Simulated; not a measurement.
# GeH3S (doublet): correlated methods under varied settings at distance Ge1–S2 = 2.685 Å

Aim: run GeH3S (doublet) at one geometry under a spread of methods and options, and see what each costs and gives.

Computed with an electronic-structure code, Gaussian basis. Level: the settings change from run to run.

17 further runs of the same task are left out: 2 for a mislabelled method, 11 that didn't finish, 4 set aside as unsound or not needed.

## Step 1: The system

The geometry derives from a PBE0/def2-TZVP stationary point (not a proven minimum). One bond is set to the value named and the two fragments are kept rigid. No spin-orbit coupling is included. The filled d shell of Ge may be among the frozen orbitals whatever the setting's name suggests; the logs give the count.

5 atoms, charge 0, spin multiplicity 2.

Atoms are counted from 1 here; the program's logs count them from 0.

Bond lengths: Ge1–S2 2.685 Å, Ge1–H3 1.550 Å, Ge1–H4 1.545 Å, S2–H5 1.343 Å. Angles: S2–Ge1–H3 109.5°, S2–Ge1–H4 104.7°, H3–Ge1–H4 110.8°, Ge1–S2–H5 94.4°.

## Step 2: HF/cc-pVDZ

File in.yaml:

```yaml
crystal:
  periodic: [false, false, false]
  atoms:
    - {symbol: Ge, position_ang: [0.042301, 0.023775, 0.815488]}
    - {symbol: S, position_ang: [-0.057573, -0.088188, -1.865317]}
    - {symbol: H, position_ang: [-0.838460, 1.196672, 1.316832]}
    - {symbol: H, position_ang: [-0.531110, -1.332291, 1.285397]}
    - {symbol: H, position_ang: [0.152551, 1.227704, -2.032426]}
basis:
  gaussian: {orbitals: cc-pVDZ}
magnetization: {spin_polarized: true, initial_magnetization: 1}
hamiltonian: {xc: hf}
scf: {lower_state_search: off}
output: {orbitals: {seedname: orbitals}}
```

Run with:

```
dft run in.yaml --threads 1 --pin off --events-out ev --progress --plain --max-ram 2393MiB
```

The program printed:

```text
Functional definition: HF
  name "HF"
  cite "Fock, Z. Phys. 61, 126 (1930) doi:10.1007/BF01340294"
  parent pbe
  exchange = exact_x
  correlation = 0
these checks for a lower state are left out or cut short: stability, starts, cluster_reference, orbital_swaps, neighbouring_geometries, increment
651 factors; integrals over basis functions are off by at most 9.7e-4 eV
mean field evaluation 1: about -67335.1735 eV, gradient 1.1e1 eV
mean field evaluation 2: about -67335.1764 eV, gradient 1.1e1 eV
mean field evaluation 4: about -67336.4970 eV, gradient 1.7e0 eV
mean field evaluation 8: about -67336.5676 eV, gradient 1.9e-2 eV
mean field -67336.56765581 eV, -2474.5732189863 hartree, gradient 2.8e-6 eV, S^2 0.771619; 0 other end points of the search recorded, 0 dependent functions left out
reference -67336.56765581 eV, -2474.5732189863 hartree; 26, 25 occupied and 34, 35 virtual orbitals, 651 factors
Total energy: -67336.56765581 eV, -2474.5732189863 hartree
Checks for a lower state left out: stability, starts, cluster_reference, orbital_swaps, neighbouring_geometries, increment
```

Wall time 1.1 s (1 thread of Arm Neoverse V1, shared host).

From the report: ⟨S²⟩ of the determinant 0.772 (pure doublet: 0.75).

## Step 3: CISD/cc-pVDZ

in.yaml, as its differences from that of step 2:

```diff
@@ -10,5 +10,5 @@
   gaussian: {orbitals: cc-pVDZ}
-magnetization: {spin_polarized: true, initial_magnetization: 1}
-hamiltonian: {xc: hf}
-scf: {lower_state_search: off}
-output: {orbitals: {seedname: orbitals}}
+magnetization: {spin_polarized: false, initial_magnetization: 1}
+correlation: {active_space: {ras: {orbitals: [6, 1, 34], electrons: 13, max_holes: 2, max_particles: 2}, fixed_orbitals: true}}
+accuracy: high
+output: {forces: true}
```

Same command.

The program printed (excerpt; [...] marks lines left out):

```text
Functional definition: HF
  name "HF"
  cite "Fock, Z. Phys. 61, 126 (1930) doi:10.1007/BF01340294"
  parent pbe
[...]
1291 factors; integrals over basis functions are off by at most 4.6e-9 eV
[...]
mean field -67336.50620730 eV, -2474.5709607950 hartree, gradient 4.7e-8 eV, S^2 0.750000; 1 other end points of the search recorded, 0 dependent functions left out
reference -67336.50620730 eV, -2474.5709607950 hartree; 26, 25 occupied and 34, 35 virtual orbitals, 1291 factors
state -67342.85475344 eV, -2474.8042655626 hartree
[...]
Total energy: -67342.85475344 eV, -2474.8042655626 hartree
Atom 0 at     0.042301     0.023775     0.815488 Å, force    -0.088330    -0.044654    -2.528166 eV/Å
Atom 1 at    -0.057573    -0.088188    -1.865317 Å, force     0.021527    -0.140304     2.558459 eV/Å
Atom 2 at    -0.838460     1.196672     1.316832 Å, force     0.017416    -0.027682    -0.069448 eV/Å
Atom 3 at    -0.531110    -1.332291     1.285397 Å, force     0.007429     0.004946    -0.036659 eV/Å
Atom 4 at     0.152551     1.227704    -2.032426 Å, force     0.041957     0.207694     0.075815 eV/Å
Dipole moment:     0.056580     0.187850     0.487654 e Å
```

It took 15 s on 1 thread of Arm Neoverse V1, shared host.

From the report: 108,671 determinants.

## Step 4: HF/def2-SVP

File in.yaml:

```yaml
crystal:
  periodic: [false, false, false]
  atoms:
    - {symbol: Ge, position_ang: [0.042301, 0.023775, 0.815488]}
    - {symbol: S, position_ang: [-0.057573, -0.088188, -1.865317]}
    - {symbol: H, position_ang: [-0.838460, 1.196672, 1.316832]}
    - {symbol: H, position_ang: [-0.531110, -1.332291, 1.285397]}
    - {symbol: H, position_ang: [0.152551, 1.227704, -2.032426]}
basis:
  gaussian: {orbitals: def2-SVP}
magnetization: {spin_polarized: true, initial_magnetization: 1}
hamiltonian: {xc: hf}
scf: {lower_state_search: light}
output: {forces: true, orbitals: {seedname: orbitals}}
```

Same command.

The program printed (excerpt; [...] marks lines left out):

```text
Functional definition: HF
  name "HF"
  cite "Fock, Z. Phys. 61, 126 (1930) doi:10.1007/BF01340294"
  parent pbe
[...]
629 factors; integrals over basis functions are off by at most 1.2e-3 eV
[...]
mean field -67326.78083706 eV, -2474.2135600307 hartree, gradient 2.5e-5 eV, S^2 0.770593; 0 other end points of the search recorded, 0 dependent functions left out
[...]
reference -67326.78083706 eV, -2474.2135600307 hartree; 26, 25 occupied and 39, 40 virtual orbitals, 629 factors
Total energy: -67326.78083706 eV, -2474.2135600307 hartree
Atom 0 at     0.042301     0.023775     0.815488 Å, force    -0.214219    -0.107649    -2.491572 eV/Å
Atom 1 at    -0.057573    -0.088188    -1.865317 Å, force     0.085668     0.289402     2.594037 eV/Å
Atom 2 at    -0.838460     1.196672     1.316832 Å, force     0.086231    -0.148238    -0.114152 eV/Å
Atom 3 at    -0.531110    -1.332291     1.285397 Å, force     0.056244     0.145466    -0.053979 eV/Å
Atom 4 at     0.152551     1.227704    -2.032426 Å, force    -0.013924    -0.178981     0.065666 eV/Å
Dipole moment:     0.063603     0.205817     0.558124 e Å
```

It took 2.6 s on 1 thread of Arm Neoverse V1, shared host.

From the report: ⟨S²⟩ of the determinant 0.771 (pure doublet: 0.75).

## Step 5: CCSD on UHF/cc-pVDZ

in.yaml, as its differences from that of step 4:

```diff
@@ -9,6 +9,5 @@
 basis:
-  gaussian: {orbitals: def2-SVP}
+  gaussian: {orbitals: cc-pVDZ}
 magnetization: {spin_polarized: true, initial_magnetization: 1}
-hamiltonian: {xc: hf}
-scf: {lower_state_search: light}
-output: {forces: true, orbitals: {seedname: orbitals}}
+correlation: {method: ccsd, electrons: valence}
+output: {forces: true}
```

Same command.

The program printed (excerpt; [...] marks lines left out):

```text
Functional definition: HF
  name "HF"
  cite "Fock, Z. Phys. 61, 126 (1930) doi:10.1007/BF01340294"
  parent pbe
[...]
651 factors; integrals over basis functions are off by at most 9.7e-4 eV
[...]
mean field -67336.56765581 eV, -2474.5732189863 hartree, gradient 2.8e-6 eV, S^2 0.771619; 7 other end points of the search recorded, 0 dependent functions left out
determinant -67336.56765581 eV, -2474.5732189863 hartree, with singles and doubles -67343.99228296 eV, -2474.8460690013 hartree
determinant -67334.66737564 eV, -2474.5033849781 hartree, with singles and doubles -67341.91844580 eV, -2474.7698568913 hartree
determinant -67333.83144667 eV, -2474.4726651548 hartree, with singles and doubles -67340.78881211 eV, -2474.7283436190 hartree
14 core orbitals not correlated: weight in the atoms' cores, before any rotation towards them, 1.000 or more for the frozen orbitals, at most 0.000 for the correlated occupied ones
reference -67336.56765581 eV, -2474.5732189863 hartree; 12, 11 occupied and 34, 35 virtual orbitals, 651 factors
second order -6.37441484 eV of doubles, -0.00000000 eV of singles
cycle   1  -7.42451394 eV  change    1.1e-4 eV  update   2.2e-3
[...]
cycle  13  -7.42560736 eV  change   -4.2e-8 eV  update   3.0e-7
[...]
Total energy: -67343.99326317 eV, -2474.8461050235 hartree
Atom 0 at     0.042301     0.023775     0.815488 Å, force    -0.024848    -0.021542    -2.449261 eV/Å
Atom 1 at    -0.057573    -0.088188    -1.865317 Å, force    -0.005908    -0.296837     2.459655 eV/Å
Atom 2 at    -0.838460     1.196672     1.316832 Å, force    -0.009177    -0.024286    -0.053817 eV/Å
Atom 3 at    -0.531110    -1.332291     1.285397 Å, force    -0.021118    -0.004712    -0.030588 eV/Å
Atom 4 at     0.152551     1.227704    -2.032426 Å, force     0.061052     0.347377     0.074011 eV/Å
Dipole moment:     0.043644     0.182505     0.426776 e Å
```

Run time: 22 s. Hardware: 1 thread of Arm Neoverse V1, shared host.

From the report: ⟨S²⟩ of the determinant 0.772 (pure doublet: 0.75); correlation -7.4256 eV; T1 0.017; largest double amplitude 0.06.

## Step 6: CASSCF(11,7)/6-31G

in.yaml, as its differences from that of step 5:

```diff
@@ -9,5 +9,5 @@
 basis:
-  gaussian: {orbitals: cc-pVDZ}
-magnetization: {spin_polarized: true, initial_magnetization: 1}
-correlation: {method: ccsd, electrons: valence}
+  gaussian: {orbitals: 6-31G}
+magnetization: {spin_polarized: false, initial_magnetization: 1}
+correlation: {active_space: {window: {electrons: 11, orbitals: 7}}}
 output: {forces: true}
```

The command is unchanged.

The program printed (excerpt; [...] marks lines left out):

```text
Functional definition: HF
  name "HF"
  cite "Fock, Z. Phys. 61, 126 (1930) doi:10.1007/BF01340294"
  parent pbe
[...]
486 factors; integrals over basis functions are off by at most 4.3e-4 eV
[...]
mean field -67326.48510714 eV, -2474.2026921569 hartree, gradient 3.0e-6 eV, S^2 0.750000; 1 other end points of the search recorded, 0 dependent functions left out
reference -67326.48510714 eV, -2474.2026921569 hartree; 26, 25 occupied and 22, 23 virtual orbitals, 486 factors
state -67327.10299234 eV, -2474.2253990189 hartree
[...]
Total energy: -67327.10299234 eV, -2474.2253990189 hartree
Atom 0 at     0.042301     0.023775     0.815488 Å, force    -0.135994    -0.123219    -1.662336 eV/Å
Atom 1 at    -0.057573    -0.088188    -1.865317 Å, force    -0.010639    -0.282490     1.879428 eV/Å
Atom 2 at    -0.838460     1.196672     1.316832 Å, force     0.048331    -0.044227    -0.082808 eV/Å
Atom 3 at    -0.531110    -1.332291     1.285397 Å, force     0.039094     0.059424    -0.046925 eV/Å
Atom 4 at     0.152551     1.227704    -2.032426 Å, force     0.059208     0.390513    -0.087359 eV/Å
Dipole moment:     0.079315     0.270738     0.515154 e Å
```

Wall time 4.1 s (1 thread of Arm Neoverse V1, shared host).

From the report: 147 determinants; active occupations 2.00, 2.00, 2.00, 1.99, 1.93, 1.01, 0.07.

## Step 7: CCSD(T) on UHF/6-31G

in.yaml, as its differences from that of step 6:

```diff
@@ -9,5 +9,4 @@
 basis:
-  gaussian: {orbitals: 6-31G}
-magnetization: {spin_polarized: false, initial_magnetization: 1}
-correlation: {active_space: {window: {electrons: 11, orbitals: 7}}}
-output: {forces: true}
+  gaussian: {orbitals: 6-31G, point_charges: [{charge: -0.50, position_ang: [3.368, -0.294, -0.137]}]}
+magnetization: {spin_polarized: true, initial_magnetization: 1}
+correlation: {method: ccsd_t, electrons: outside_noble_gas, diis_vectors: 1}
```

The command is unchanged.

The program printed (excerpt; [...] marks lines left out):

```text
Functional definition: HF
  name "HF"
  cite "Fock, Z. Phys. 61, 126 (1930) doi:10.1007/BF01340294"
  parent pbe
[...]
486 factors; integrals over basis functions are off by at most 4.3e-4 eV
[...]
mean field -67326.57862001 eV, -2474.2061286914 hartree, gradient 8.2e-6 eV, S^2 0.754713; 7 other end points of the search recorded, 0 dependent functions left out
determinant -67326.57862001 eV, -2474.2061286914 hartree, with singles and doubles -67330.09460858 eV, -2474.3353388880 hartree
determinant -67324.01426769 eV, -2474.1118904818 hartree, with singles and doubles -67327.01035703 eV, -2474.2219947342 hartree
determinant -67323.63972909 eV, -2474.0981264422 hartree, with singles and doubles -67327.01739458 eV, -2474.2222533592 hartree
19 core orbitals not correlated: weight in the atoms' cores, before any rotation towards them, 0.998 or more for the frozen orbitals, at most 0.001 for the correlated occupied ones
reference -67326.57862001 eV, -2474.2061286914 hartree; 7, 6 occupied and 22, 23 virtual orbitals, 486 factors
second order -2.74646878 eV of doubles, -0.00000000 eV of singles
cycle   1  -3.51628187 eV  change   -2.9e-4 eV  update   1.5e-3
[...]
cycle   9  -3.51675721 eV  change   -7.4e-6 eV  update   1.4e-5
perturbative correction -0.07232467 eV, -0.0026578825 hartree
Total energy: -67330.16770189 eV, -2474.3380250176 hartree
```

Wall time 4.2 s (1 thread of Arm Neoverse V1, shared host).

From the report: ⟨S²⟩ of the determinant 0.755 (pure doublet: 0.75); correlation -3.5891 eV; T1 0.020; largest double amplitude 0.06.

## Step 8: BCCD on UHF/def2-SVP

in.yaml, as its differences from that of step 7:

```diff
@@ -9,4 +9,5 @@
 basis:
-  gaussian: {orbitals: 6-31G, point_charges: [{charge: -0.50, position_ang: [3.368, -0.294, -0.137]}]}
+  gaussian: {orbitals: def2-SVP}
 magnetization: {spin_polarized: true, initial_magnetization: 1}
-correlation: {method: ccsd_t, electrons: outside_noble_gas, diis_vectors: 1}
+correlation: {method: bccd, electrons: outside_noble_gas}
+output: {forces: true}
```

Launched as before.

The program printed (excerpt; [...] marks lines left out):

```text
Functional definition: HF
  name "HF"
  cite "Fock, Z. Phys. 61, 126 (1930) doi:10.1007/BF01340294"
  parent pbe
[...]
629 factors; integrals over basis functions are off by at most 1.2e-3 eV
[...]
mean field -67326.78083706 eV, -2474.2135600307 hartree, gradient 2.0e-6 eV, S^2 0.770593; 7 other end points of the search recorded, 0 dependent functions left out
determinant -67326.78083706 eV, -2474.2135600307 hartree, with singles and doubles -67333.65366072 eV, -2474.4661316418 hartree
determinant -67324.87959360 eV, -2474.1436906223 hartree, with singles and doubles -67331.59594023 eV, -2474.3905118085 hartree
determinant -67324.03675674 eV, -2474.1127169392 hartree, with singles and doubles -67330.44582421 eV, -2474.3482458245 hartree
19 core orbitals not correlated: weight in the atoms' cores, before any rotation towards them, 1.000 or more for the frozen orbitals, at most 0.000 for the correlated occupied ones
reference -67326.78083706 eV, -2474.2135600307 hartree; 7, 6 occupied and 39, 40 virtual orbitals, 629 factors
second order -5.81674589 eV of doubles, -0.00000000 eV of singles
cycle   1  -6.86257226 eV  change    1.0e-2 eV  update   1.0e-2
[...]
cycle  16  -6.86044430 eV  change   -1.7e-7 eV  update   3.6e-7
[...]
Total energy: -67333.64128136 eV, -2474.4656767086 hartree
Atom 0 at     0.042301     0.023775     0.815488 Å, force     0.005735    -0.009127    -2.507076 eV/Å
Atom 1 at    -0.057573    -0.088188    -1.865317 Å, force     0.029775    -0.072577     2.433580 eV/Å
Atom 2 at    -0.838460     1.196672     1.316832 Å, force    -0.029321    -0.015315    -0.034099 eV/Å
Atom 3 at    -0.531110    -1.332291     1.285397 Å, force    -0.035105    -0.019397    -0.011390 eV/Å
Atom 4 at     0.152551     1.227704    -2.032426 Å, force     0.028917     0.116416     0.118985 eV/Å
Dipole moment:     0.041054     0.182498     0.399784 e Å
```

Wall time 19 s (1 thread of Arm Neoverse V1, shared host).

From the report: ⟨S²⟩ of the determinant 0.771 (pure doublet: 0.75); correlation -6.8604 eV; largest double amplitude 0.06.

## Step 9: CCSD on ROHF/cc-pVDZ

in.yaml, as its differences from that of step 8:

```diff
@@ -9,5 +9,5 @@
 basis:
-  gaussian: {orbitals: def2-SVP}
-magnetization: {spin_polarized: true, initial_magnetization: 1}
-correlation: {method: bccd, electrons: outside_noble_gas}
-output: {forces: true}
+  gaussian: {orbitals: cc-pVDZ, fitting: {mean_field: def2-universal-jkfit}}
+magnetization: {spin_polarized: false, initial_magnetization: 1}
+correlation: {method: ccsd, electrons: outside_noble_gas}
+scf: {lower_state_search: off}
```

Launched as before.

The program printed (excerpt; [...] marks lines left out):

```text
Functional definition: HF
  name "HF"
  cite "Fock, Z. Phys. 61, 126 (1930) doi:10.1007/BF01340294"
  parent pbe
[...]
448 factors; integrals over basis functions are off by at most 3.7e-1 eV
[...]
mean field -67336.50466343 eV, -2474.5709040588 hartree, gradient 3.0e-6 eV, S^2 0.750000; 0 other end points of the search recorded, 0 dependent functions left out
19 core orbitals not correlated: weight in the atoms' cores, before any rotation towards them, 1.000 or more for the frozen orbitals, at most 0.000 for the correlated occupied ones
reference -67336.50466343 eV, -2474.5709040588 hartree; 7, 6 occupied and 34, 35 virtual orbitals, 448 factors
second order -5.91956187 eV of doubles, -0.02970718 eV of singles
cycle   1  -6.67066146 eV  change   -7.2e-1 eV  update   7.6e-2
[...]
cycle  13  -6.99726450 eV  change    5.6e-6 eV  update   8.1e-6
Total energy: -67343.50192793 eV, -2474.8280487862 hartree
Checks for a lower state left out: stability, starts, cluster_reference, orbital_swaps, neighbouring_geometries, increment
```

It took 1.2 s on 1 thread of Arm Neoverse V1, shared host.

From the report: correlation -6.9973 eV; T1 0.025; largest double amplitude 0.06.

## Step 10: CCSD(T) on ROHF/cc-pVDZ

in.yaml, as its differences from that of step 9:

```diff
@@ -9,5 +9,5 @@
 basis:
-  gaussian: {orbitals: cc-pVDZ, fitting: {mean_field: def2-universal-jkfit}}
+  gaussian: {orbitals: cc-pVDZ}
 magnetization: {spin_polarized: false, initial_magnetization: 1}
-correlation: {method: ccsd, electrons: outside_noble_gas}
-scf: {lower_state_search: off}
+correlation: {method: ccsd_t, electrons: outside_noble_gas}
+scf: {lower_state_search: light}
```

The command is unchanged.

The program printed (excerpt; [...] marks lines left out):

```text
Functional definition: HF
  name "HF"
  cite "Fock, Z. Phys. 61, 126 (1930) doi:10.1007/BF01340294"
  parent pbe
[...]
651 factors; integrals over basis functions are off by at most 9.7e-4 eV
[...]
mean field -67336.50609396 eV, -2474.5709566299 hartree, gradient 2.9e-6 eV, S^2 0.750000; 1 other end points of the search recorded, 0 dependent functions left out
[...]
19 core orbitals not correlated: weight in the atoms' cores, before any rotation towards them, 1.000 or more for the frozen orbitals, at most 0.000 for the correlated occupied ones
reference -67336.50609396 eV, -2474.5709566299 hartree; 7, 6 occupied and 34, 35 virtual orbitals, 651 factors
second order -5.92690801 eV of doubles, -0.02971095 eV of singles
cycle   1  -6.67416034 eV  change   -7.2e-1 eV  update   7.6e-2
[...]
cycle  13  -6.99924028 eV  change    5.6e-6 eV  update   8.1e-6
perturbative correction -0.21139048 eV, -0.0077684568 hartree
Total energy: -67343.71672472 eV, -2474.8359424229 hartree
```

It took 5.5 s on 1 thread of Arm Neoverse V1, shared host.

From the report: correlation -7.2106 eV; T1 0.025; largest double amplitude 0.06.

## Step 11: The runs in one table

Where basis and cores are those of an earlier UCCSDT(Q)/cc-pVDZ run (-67343.7766 eV), and the state is the same kind, the miss against it is given.

```csv
level,correlated,functions,energy (eV),from UCCSDT(Q) (meV),time
HF/cc-pVDZ,,60,-67336.5677,7209.0,1.1 s
CISD/cc-pVDZ,outside noble gas,60,-67342.8548,921.9,15 s
HF/def2-SVP,,65,-67326.7808,,2.6 s
CCSD on UHF/cc-pVDZ,valence,60,-67343.9933,,22 s
"CASSCF(11,7)/6-31G",,48,-67327.1030,,4.1 s
CCSD(T) on UHF/6-31G (beside a point charge),outside noble gas,48,-67330.1677,,4.2 s
BCCD on UHF/def2-SVP,outside noble gas,65,-67333.6413,,19 s
CCSD on ROHF/cc-pVDZ,outside noble gas,60,-67343.5019,274.7,1.2 s
CCSD(T) on ROHF/cc-pVDZ,outside noble gas,60,-67343.7167,59.9,5.5 s
```

## Step 12: What came out

```
quantity                      value
    runs                          9
quickest          HF/cc-pVDZ, 1.1 s
 slowest  CCSD on UHF/cc-pVDZ, 22 s
```

Total energies in different bases, with other cores or another treatment of relativity can't be set against each other. CCSD on UHF/cc-pVDZ took 20 times as long as HF/cc-pVDZ; the jobs differ in more than the method. Among the correlated runs with a miss given, it spans +60 to +922 meV. Hartree-Fock, CASSCF and CASCI lack dynamic correlation by design.
